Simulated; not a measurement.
**Nudged elastic band run: Si9H4O16**

input.yaml

```yaml
crystal:
  lattice:
    - [5.71908, 0.0, 0.0]
    - [0.0, 5.238, 0.0]
    - [0.0, 0.0, 16.597568]
  atoms:
    - { symbol: Si, position: [0.0, 0.0, 0.0602498] }
    - { symbol: Si, position: [0.5, 0.25, 0.0602498] }
    - { symbol: O, position: [0.99926601, 3.632e-05, 0.16538987] }
    - { symbol: O, position: [0.1961, 0.25, 0.0602498] }
    - { symbol: O, position: [0.50043863, 6.15e-06, 0.12044922] }
    - { symbol: O, position: [0.8039, 0.25, 0.0602498] }
    - { symbol: Si, position: [0.4971816, 9.485e-05, 0.26626858] }
    - { symbol: Si, position: [1.00061504, 0.25028309, 0.24759491] }
    - { symbol: O, position: [0.47615306, 2.469e-05, 0.36589379] }
    - { symbol: O, position: [0.69020884, 0.24806458, 0.24462858] }
    - { symbol: O, position: [1.00645394, 8.904e-05, 0.31038739] }
    - { symbol: O, position: [0.3103228, 0.25351788, 0.2413189] }
    - { symbol: Si, position: [0.0, 0.5, 0.0602498] }
    - { symbol: Si, position: [0.5, 0.75, 0.0602498] }
    - { symbol: O, position: [0.99691007, 0.50002459, 0.16509514] }
    - { symbol: O, position: [0.1961, 0.75, 0.0602498] }
    - { symbol: O, position: [0.50089521, 0.5000023, 0.11974347] }
    - { symbol: O, position: [0.8039, 0.75, 0.0602498] }
    - { symbol: Si, position: [0.5006214, 0.50009487, 0.26892078] }
    - { symbol: Si, position: [1.00068368, 0.7498451, 0.24760709] }
    - { symbol: O, position: [0.49930107, 0.50012367, 0.36706866] }
    - { symbol: O, position: [0.69023313, 0.75209362, 0.24465829] }
    - { symbol: O, position: [0.9997932, 0.50003319, 0.31001213] }
    - { symbol: O, position: [0.31032995, 0.74668596, 0.24125925] }
    - { symbol: Si, position: [0.67171779, 0.50608859, 0.44762517] }
    - { symbol: H, position: [0.30910963, 0.00071277, 0.37936625] }
    - { symbol: H, position: [0.81536386, 0.27042991, 0.45400666] }
    - { symbol: H, position: [0.82266877, 0.73671306, 0.45013526] }
    - { symbol: H, position: [0.50557855, 0.51494836, 0.51738312] }
basis:
  ecutwfc: 420.0
kpoints:
  mp_grid: { grid: [2, 2, 1] }
hamiltonian:
  xc: pbe
  dispersion: d3bj
  pseudopotentials: { kind: paw, paw: { folder: soft_1 } }
scf:
  occupations: { method: fermi_dirac, width: 0.05 }
  lower_state_search: "off"
neb:
  images: 7
  f_tol: 0.03
  initial_path: idpp
  max_iterations: 56
  spring: 10.0
  constraints: [{ sites: [0, 1, 3, 5, 12, 13, 15, 17] }]
  final_atoms:
    - { symbol: Si, position: [0.0, 0.0, 0.0602498] }
    - { symbol: Si, position: [0.5, 0.25, 0.0602498] }
    - { symbol: O, position: [0.99691007, 2.459e-05, 0.16509514] }
    - { symbol: O, position: [0.1961, 0.25, 0.0602498] }
    - { symbol: O, position: [0.50089521, 2.3e-06, 0.11974347] }
    - { symbol: O, position: [0.8039, 0.25, 0.0602498] }
    - { symbol: Si, position: [0.5006214, 9.487e-05, 0.26892078] }
    - { symbol: Si, position: [1.00068368, 0.2498451, 0.24760709] }
    - { symbol: O, position: [0.49930107, 0.00012367, 0.36706866] }
    - { symbol: O, position: [0.69023313, 0.25209362, 0.24465829] }
    - { symbol: O, position: [0.9997932, 3.319e-05, 0.31001213] }
    - { symbol: O, position: [0.31032995, 0.24668596, 0.24125925] }
    - { symbol: Si, position: [0.0, 0.5, 0.0602498] }
    - { symbol: Si, position: [0.5, 0.75, 0.0602498] }
    - { symbol: O, position: [0.99926601, 0.50003632, 0.16538987] }
    - { symbol: O, position: [0.1961, 0.75, 0.0602498] }
    - { symbol: O, position: [0.50043863, 0.50000615, 0.12044922] }
    - { symbol: O, position: [0.8039, 0.75, 0.0602498] }
    - { symbol: Si, position: [0.4971816, 0.50009485, 0.26626858] }
    - { symbol: Si, position: [1.00061504, 0.75028309, 0.24759491] }
    - { symbol: O, position: [0.47615306, 0.50002469, 0.36589379] }
    - { symbol: O, position: [0.69020884, 0.74806458, 0.24462858] }
    - { symbol: O, position: [1.00645394, 0.50008904, 0.31038739] }
    - { symbol: O, position: [0.3103228, 0.75351788, 0.2413189] }
    - { symbol: Si, position: [0.67171779, 1.00608859, 0.44762517] }
    - { symbol: H, position: [0.30910963, 0.50071277, 0.37936625] }
    - { symbol: H, position: [0.81536386, 0.77042991, 0.45400666] }
    - { symbol: H, position: [0.82266877, 1.23671306, 0.45013526] }
    - { symbol: H, position: [0.50557855, 1.01494836, 0.51738312] }
  order_check: true
```

Command:

```bash
$ dft run input.yaml --threads 2 --pin off --max-ram 5120MiB --backend cpu --events-out ev --progress --plain --runs-dir out
```

Output, in part (warnings, iteration lines):

```
NEB end point (image 0): max|allowed force component| = 5.589e-3 eV/Å (the criterion of neb.relax_end_points is 1.000e-2)
NEB end point (image 8): max|allowed force component| = 5.620e-3 eV/Å (the criterion of neb.relax_end_points is 1.000e-2)
NEB iter   1: max|band force component| = 4.048e0 eV/Å  barrier→ = 5.8517 eV  barrier← = 5.8517 eV  Δτ_max = 0.2000 Å  (213 SCF iters)
NEB iter   2: max|band force component| = 3.623e0 eV/Å  barrier→ = 3.7258 eV  barrier← = 3.7258 eV  Δτ_max = 0.2000 Å  (95 SCF iters)
NEB iter   3: max|band force component| = 1.406e1 eV/Å  barrier→ = 2.5419 eV  barrier← = 2.5419 eV  Δτ_max = 0.1038 Å  (132 SCF iters)
NEB iter   4: max|band force component| = 2.091e0 eV/Å  barrier→ = 2.0729 eV  barrier← = 2.0729 eV  Δτ_max = 0.2000 Å  (90 SCF iters)
NEB iter   5: max|band force component| = 2.583e0 eV/Å  barrier→ = 1.4386 eV  barrier← = 1.4386 eV  Δτ_max = 0.1026 Å  (86 SCF iters)
NEB iter   6: max|band force component| = 1.280e0 eV/Å  barrier→ = 1.1003 eV  barrier← = 1.1003 eV  Δτ_max = 0.2000 Å  (85 SCF iters)
NEB iter   7: max|band force component| = 5.381e0 eV/Å  barrier→ = 1.1802 eV  barrier← = 1.1802 eV  Δτ_max = 0.1024 Å  (90 SCF iters)
NEB iter   8: max|band force component| = 9.625e-1 eV/Å  barrier→ = 0.7055 eV  barrier← = 0.7055 eV  Δτ_max = 0.2000 Å  (82 SCF iters)
[... lines left out ...]
```

It converged. The band force fell under the threshold earlier too, but the program's further tests of the path sent the band on. The profile has 3 maxima (images 1, 3, 7) with wells between them (images 2, 6): this band takes more than one step, which may be the mechanism or a detour left from its start path. A structure lower than the first end lies on the path between it and the top, so the climb from that side starts below the end, which may itself be a saddle point or a shallow side well. By the program's own check the climbing image is of a kind that is not told: the force calls were inconclusive, a negative curvature could not be distinguished from the path's own, the only one lies far off the path, or fixed occupations may fill a level only in part (lowest curvatures found: -1.48 and 0.04 eV/Å²). Limits of this set-up: coarse k mesh, thin slab, slab without dipole correction.

Final band (atoms are numbered from 1 in the order of the input):

```csv
image,path coordinate (Å),energy (eV),O9–H26 (Å),O21–Si25 (Å),O9–Si25 (Å)
0,0.00,0.00,0.98,1.66,3.13
1,1.55,0.02,0.98,1.65,2.79
2,3.10,-0.01,0.98,1.67,2.49
3,4.65,0.58,1.31,1.75,1.90
4,6.06,0.31,1.80,1.84,1.69
5,7.47,0.05,1.77,2.34,1.68
6,8.88,0.00,1.78,2.57,1.67
7,10.29,0.01,2.77,2.84,1.66
8,11.70,0.00,2.84,3.13,1.66
```

Time of the run: 45 min on 2 threads of Intel(R) Xeon(R) CPU @ 2.60GHz (Ice Lake) (shared host), peak memory 1.7 GiB.
